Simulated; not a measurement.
# TiAl: a line through an energy map

One line of a two-coordinate grid on TiAl (Pm-3m, No. 221; 2 atoms in the cell): c/a of the conventional cell is varied, at volume per atom = 16.98 Å³.

Method: DFT PBEsol, scalar-relativistic, plane waves, PAW.

### Step 1. The system as given

Symmetry: Pm-3m, No. 221, cubic system. Conventional cell: a = 3.156 Å, b = 3.156 Å, c = 3.156 Å, α = 90.00°, β = 90.00°, γ = 90.00°. Ti (site symmetry m-3m) has 8 Al at 2.73 Å as nearest neighbours. Around Al (site symmetry m-3m) lie 8 Ti at 2.73 Å.

Coordinates:

```
CELL_PARAMETERS angstrom
3.15638 0.00000 0.00000
0.00000 3.15638 0.00000
0.00000 0.00000 3.15638
ATOMIC_POSITIONS crystal
Ti 0.00000 0.00000 0.00000
Al 0.50000 0.50000 0.50000
```

It goes back to an entry of the Materials Project, which need not be the stable form.

This cell was relaxed beforehand with the same method: volume 15.72 Å³/atom, gap on the mesh none (metal).

### Step 2. What is varied

The energy is mapped over volume and the cell's shape.

First coordinate, volume per atom: 5 values from 14.46 to 16.98 Å³. Second coordinate, c/a of the conventional cell: 7 values from 0.831 to 1.449.

Nothing else is relaxed (symmetry fixes all fractional coordinates). Energies count from the relaxed crystal. Points are written as (first, second).

### Step 3. Grid point (16.98 Å³, 0.831)

File input.yaml:

```yaml
crystal:
  lattice:
    - [3.444950736, 0.0, 0.0]
    - [0.0, 3.444950736, 0.0]
    - [0.0, 0.0, 2.8617205764]
  atoms:
    - { symbol: Ti, position: [0.0, 0.0, 0.0] }
    - { symbol: Al, position: [0.5, 0.5, 0.5] }
basis:
  ecutwfc: 520.0
kpoints:
  mp_grid: { grid: [16, 16, 16] }
hamiltonian:
  xc: pbesol
scf:
  occupations: { method: gaussian, width: 0.15 }
output:
  forces: true
  stress: true
  eigenvalues: true
```

The run is started by

```console
$ dft run input.yaml --threads 1 --pin off --max-ram 2048MiB --backend cpu --events-out ev --progress --plain --runs-dir out
```

The program printed (excerpt; [...] marks lines left out):

```text
Warning: RAYON_NUM_THREADS=1 ignored (pool sized by the plan → 1); use --threads N
[...]
Pseudopotentials: kind: paw
Pseudopotential: Ti, paw, valence charge 12, recommended cutoff 420 eV (normal), Ti.paw
Pseudopotential: Al, paw, valence charge 3, recommended cutoff 420 eV (normal), Al.paw
Functional definition: PBEsol
[...]
Crystal: 2 atoms, lattice volume = 33.962 Å³
Basis set: ecut = 520 eV, 915 PW (Γ), exchange–correlation on 54×54×48 points (8 copies of the dense FFT grid, shifted against one another)
Bands: 12, of which v1, the nominal top of the filled ones, is band 8 counted from 1 (7 counted from 0)
Symmetry: 16 space group operations
Space group: P4/mmm (ITA 123), of the structure as read, at distance tolerance 3.2e-5 Å
k-points: 405 of 4096
[...]
SCF iter   1: F=—  HF=-2998.965322 eV  |F-HF|=—  |Δ(HF+E_count)|=         —  Δρ=5.22e-3  dr2=3.90e-3  ethr=1.77e-3  ⟨swp⟩=5.0  Hψ=24254  notcnv=0
[...]
SCF iter   6: F=-2998.964627 eV  HF=-2998.964627 eV  |F-HF|=8.46e-11  |Δ(HF+E_count)|=   2.86e-8  Δρ=8.55e-7  dr2=1.83e-10  ethr=5.91e-10  ⟨swp⟩=2.2  Hψ=16659  notcnv=0
[...]
SCF converged after 6 iterations
Free energy (F): -2998.964627 eV
[...]
E sigma→0 (E₀):  -2998.949369 eV
Entropy (-TS):   -0.030516 eV (-15.258 meV/atom)
Fermi energy:    10.521575 eV
[...]
--- Forces (eV/Å), atoms counted from 1 ---
  atom   1  Ti     0.00000000     0.00000000     0.00000000
  atom   2  Al     0.00000000    -0.00000000    -0.00000000
[...]
--- Stress (GPa, compression-positive) ---
       -7.013001       0.000000       0.000000
        0.000000      -7.013001       0.000000
        0.000000       0.000000      -6.315964
  P = ⅓ Tr σ = -6.7807 GPa (-67.807 kbar)
--- Band table (eV; the first three rows and the last of 405) ---
  k-point 0: bands = ["-46.1064", "-22.4967", "-22.4967", "-22.1755", "1.5898", "9.0975", "9.3615", "11.7169", "12.7749", "12.7749", "13.2447", "13.2447"]
[...]
```

It took 12 s on 1 thread of AMD EPYC 7R43 (Zen 3), shared host; peak memory 0.54 GiB.

Energy on the map's scale: 17 meV/atom.

### Step 4. Grid point (16.98 Å³, 0.911)

Edit input.yaml of step 3 so:

```diff
@@ -2,5 +2,5 @@
   lattice:
-    - [3.444950736, 0.0, 0.0]
-    - [0.0, 3.444950736, 0.0]
-    - [0.0, 0.0, 2.8617205764]
+    - [3.3399927816, 0.0, 0.0]
+    - [0.0, 3.3399927816, 0.0]
+    - [0.0, 0.0, 3.0444034205]
   atoms:
```

The run is started by

```console
$ dft run input.yaml --threads 1 --pin off --max-ram 2048MiB --backend cpu --events-out ev --progress --plain --runs-dir out
```

The program printed (excerpt; [...] marks lines left out):

```text
[...]
SCF converged after 6 iterations
Free energy (F): -2998.951783 eV
[...]
E sigma→0 (E₀):  -2998.935233 eV
Entropy (-TS):   -0.033100 eV (-16.550 meV/atom)
Fermi energy:    10.581684 eV
[...]
--- Forces (eV/Å), atoms counted from 1 ---
  atom   1  Ti    -0.00000000     0.00000000     0.00000000
  atom   2  Al     0.00000000     0.00000000     0.00000000
[...]
--- Stress (GPa, compression-positive) ---
       -6.915677       0.000000       0.000000
        0.000000      -6.915677       0.000000
        0.000000       0.000000      -8.792654
  P = ⅓ Tr σ = -7.5413 GPa (-75.413 kbar)
--- Band table (eV; the first three rows and the last of 405) ---
  k-point 0: bands = ["-46.1156", "-22.4664", "-22.4664", "-22.3316", "1.6111", "9.2116", "9.3814", "12.0118", "12.4926", "12.4926", "13.9963", "13.9963"]
[...]
```

Run time: 12 s. Hardware: 1 thread of AMD EPYC 7R43 (Zen 3), shared host; peak memory 0.55 GiB.

On the map this point reads 23 meV/atom.

### Step 5. Variant: ecutwfc 200 eV, preconditioner kerker

Edit input.yaml of step 4 so:

```diff
@@ -9,3 +9,3 @@
 basis:
-  ecutwfc: 520.0
+  ecutwfc: "200 eV"
 kpoints:
@@ -16,5 +16,6 @@
   occupations: { method: gaussian, width: 0.15 }
+  mixing: { preconditioner: kerker }
 output:
   forces: true
+  eigenvalues: true
   stress: true
-  eigenvalues: true
```

The run is started by

```console
$ dft run input.yaml --threads 1 --pin off --max-ram 2048MiB --backend cpu --events-out ev --progress --plain --runs-dir out
```

The program printed (excerpt; [...] marks lines left out):

```text
Warning: basis.ecutwfc = 200 eV is below the records' recommended 420 eV, and the density's cutoff is lower with it unless basis.ecutrho_ratio is high enough to keep the records' density cutoff: compare with a run at a higher cutoff
Warning: RAYON_NUM_THREADS=1 ignored (pool sized by the plan → 1); use --threads N
[...]
[... 4 set-up lines as earlier in the session ...]
[...]
Crystal: 2 atoms, lattice volume = 33.962 Å³
Basis set: ecut = 200 eV, 235 PW (Γ), exchange–correlation on 32×32×30 points (8 copies of the dense FFT grid, shifted against one another)
Bands: 12, of which v1, the nominal top of the filled ones, is band 8 counted from 1 (7 counted from 0)
[... 2 set-up lines as earlier in the session ...]
k-points: 405 of 4096
[...]
SCF iter   1: F=—  HF=-2993.696424 eV  |F-HF|=—  |Δ(HF+E_count)|=         —  Δρ=7.06e-2  dr2=1.06e0  ethr=1.77e-3  ⟨swp⟩=4.7  Hψ=24886  notcnv=0
[...]
SCF iter   8: F=-2993.104106 eV  HF=-2993.104106 eV  |F-HF|=2.41e-9  |Δ(HF+E_count)|=   5.10e-8  Δρ=4.70e-6  dr2=6.93e-9  ethr=6.67e-10  ⟨swp⟩=3.2  Hψ=12892  notcnv=0
[...]
SCF converged after 8 iterations
Free energy (F): -2993.104106 eV
[...]
E sigma→0 (E₀):  -2993.088446 eV
Entropy (-TS):   -0.031319 eV (-15.659 meV/atom)
Fermi energy:    10.686075 eV
[...]
--- Forces (eV/Å), atoms counted from 1 ---
  atom   1  Ti    -0.00000000     0.00000000     0.00000000
  atom   2  Al     0.00000000     0.00000000     0.00000000
[...]
--- Stress (GPa, compression-positive) ---
      -11.187485       0.000000       0.000000
        0.000000     -11.187485       0.000000
        0.000000       0.000000      -6.600766
  P = ⅓ Tr σ = -9.6586 GPa (-96.586 kbar)
--- Band table (eV; the first three rows and the last of 405) ---
  k-point 0: bands = ["-47.9263", "-23.7280", "-23.7280", "-23.5624", "1.5861", "9.2016", "9.2847", "11.6113", "12.1968", "12.1968", "14.2141", "14.2141"]
[...]
```

Run time: 4 s. Hardware: 1 thread of AMD EPYC 7R43 (Zen 3), shared host; peak memory 0.39 GiB.

| run | ending | energy change | pressure (GPa) | gap (eV) | force (eV/Å) | cycles | time |
| --- | --- | --- | --- | --- | --- | --- | --- |
| step 4 | converged | 0 | -7.5 | 0.00 | 0.00 | 6 | 12 s |
| variant | converged | +2.92 eV/atom | -9.7 | 0.00 | 0.00 | 8 | 4 s |

Changing the cutoff and mixing moves the energy by +2.92 eV/atom, and the pressure goes from -7.5 to -9.7 GPa. The lower cutoff gives the higher energy: the smaller basis describes the state less well. The log warns that the cutoff is under what these potentials recommend, so the shift is basis error. Cost: 8 SCF cycles against 6, 4 s against 12 s. These settings are too coarse to quote as the system's properties.

### Step 6. Point (16.98 Å³, 1.000)

Edit input.yaml of step 4 so:

```diff
@@ -2,5 +2,5 @@
   lattice:
-    - [3.3399927816, 0.0, 0.0]
-    - [0.0, 3.3399927816, 0.0]
-    - [0.0, 0.0, 3.0444034205]
+    - [3.2384044372, 0.0, 0.0]
+    - [0.0, 3.2384044372, 0.0]
+    - [0.0, 0.0, 3.2384044372]
   atoms:
@@ -20 +20,5 @@
   eigenvalues: true
+  write_density: true
+  write_potential: true
+  elf: true
+  volumetric_format: npy
```

The run is started by

```console
$ dft run input.yaml --threads 1 --pin off --max-ram 2048MiB --backend cpu --events-out ev --progress --plain --runs-dir out
```

The program printed (excerpt; [...] marks lines left out):

```text
Warning: RAYON_NUM_THREADS=1 ignored (pool sized by the plan → 1); use --threads N
[...]
[... 4 set-up lines as earlier in the session ...]
[...]
Crystal: 2 atoms, lattice volume = 33.962 Å³
Basis set: ecut = 520 eV, 925 PW (Γ), exchange–correlation on 50×50×50 points (8 copies of the dense FFT grid, shifted against one another)
Bands: 12, of which v1, the nominal top of the filled ones, is band 8 counted from 1 (7 counted from 0)
Symmetry: 48 space group operations
Space group: Pm-3m (ITA 221), of the structure as read, at distance tolerance 3.2e-5 Å
k-points: 165 of 4096
[...]
SCF iter   1: F=—  HF=-2998.936619 eV  |F-HF|=—  |Δ(HF+E_count)|=         —  Δρ=4.35e-3  dr2=9.44e-3  ethr=1.77e-3  ⟨swp⟩=5.0  Hψ=10229  notcnv=0
[...]
SCF iter   6: F=-2998.933691 eV  HF=-2998.933691 eV  |F-HF|=1.82e-12  |Δ(HF+E_count)|=  1.60e-10  Δρ=7.88e-7  dr2=8.54e-11  ethr=1.98e-10  ⟨swp⟩=4.7  Hψ=9270  notcnv=0
[...]
SCF converged after 6 iterations
Free energy (F): -2998.933691 eV
[...]
E sigma→0 (E₀):  -2998.918433 eV
Entropy (-TS):   -0.030517 eV (-15.258 meV/atom)
Fermi energy:    10.626672 eV
[...]
--- Forces (eV/Å), atoms counted from 1 ---
  atom   1  Ti    -0.00000000    -0.00000000     0.00000000
  atom   2  Al     0.00000000    -0.00000000    -0.00000000
[...]
--- Stress (GPa, compression-positive) ---
       -7.784217       0.000000       0.000000
        0.000000      -7.784217       0.000000
        0.000000       0.000000      -7.784217
  P = ⅓ Tr σ = -7.7842 GPa (-77.842 kbar)
--- Band table (eV; the first three rows and the last of 165) ---
  k-point 0: bands = ["-46.1246", "-22.4363", "-22.4363", "-22.4363", "1.6172", "9.3172", "9.3172", "12.2988", "12.2988", "12.2988", "14.7844", "14.7844"]
[...]
```

It took 6.3 s on 1 thread of AMD EPYC 7R43 (Zen 3), shared host; peak memory 0.42 GiB.

Density in a lattice plane of the grid's cell (edges 3.24 and 3.24 Å, at 0.000 of the third edge), which holds Ti.

Ten even steps from '0' (0.17 e/Å³) to '9' (10.20 e/Å³):
```
998642000000000000024689
876421000000000000012467
554210000000000000001245
222100000000000000000122
100000000000000000000000
000000000000000000000000
000000000000000000000000
000000000000000000000000
000000000000000000000000
000000000000000000000000
000000000000000000000000
000000000000000000000000
000000000000000000000000
000000000000000000000000
100000000000000000000000
222100000000000000000122
554210000000000000001245
876421000000000000012467
998642000000000000024689
998742100000000000124789
```
Columns run along the first of these edges and rows up along the second, over one cell in 24 and 20 even steps from the bottom left corner. Atoms in the plane (fractional): Ti at (0.00, 0.00).

ELF in the same plane.

Ten even steps from ' ' (0.00) to '@' (0.67):
```
  ::++%%@@%%**------==******==------**%%@@%%++::
++**##@@@@##++::::--==******==--::::++##@@@@##**
@@@@@@%%##++--::::--++******++--::::--++##%%@@@@
@@@@%%##==--::..::==++**##**++==::..::--==##%%@@
####++==::....::--++**######**++--::....::==++##
==----::..::::--++**##%%%%%%##**++--::::..::----
::::::::::--==++**##%%%%@@%%%%##**++==--::::::::
==========++****##%%@@@@@@@@@@%%##****++========
++++++******##%%%%@@@@@@@@@@@@@@%%%%##******++++
**********####%%%%@@@@@@@@@@@@@@%%%%####********
++++++******##%%%%@@@@@@@@@@@@@@%%%%##******++++
==========++****##%%@@@@@@@@@@%%##****++========
::::::::::--==++**##%%%%@@%%%%##**++==--::::::::
==----::..::::--++**##%%%%%%##**++--::::..::----
####++==::....::--++**######**++--::....::==++##
@@@@%%##==--::..::==++**##**++==::..::--==##%%@@
@@@@@@%%##++--::::--++******++--::::--++##%%@@@@
++**##@@@@##++::::--==******==--::::++##@@@@##**
  ::++%%@@%%**------==******==------**%%@@%%++::
    --##@@@@##==----==******==----==##@@@@##--  
```
Columns run along the first of these edges and rows up along the second, over one cell in 24 and 20 even steps from the bottom left corner. Atoms in the plane (fractional): Ti at (0.00, 0.00).

Both are smooth fields of the valence electrons: close to the nuclei they are not physical.

Outside the cores ELF peaks at 0.70 on the Al–Al line, 1.1 Å from Al.

That is 32 meV/atom from the zero.

(Part 1 of 2 ends here.)
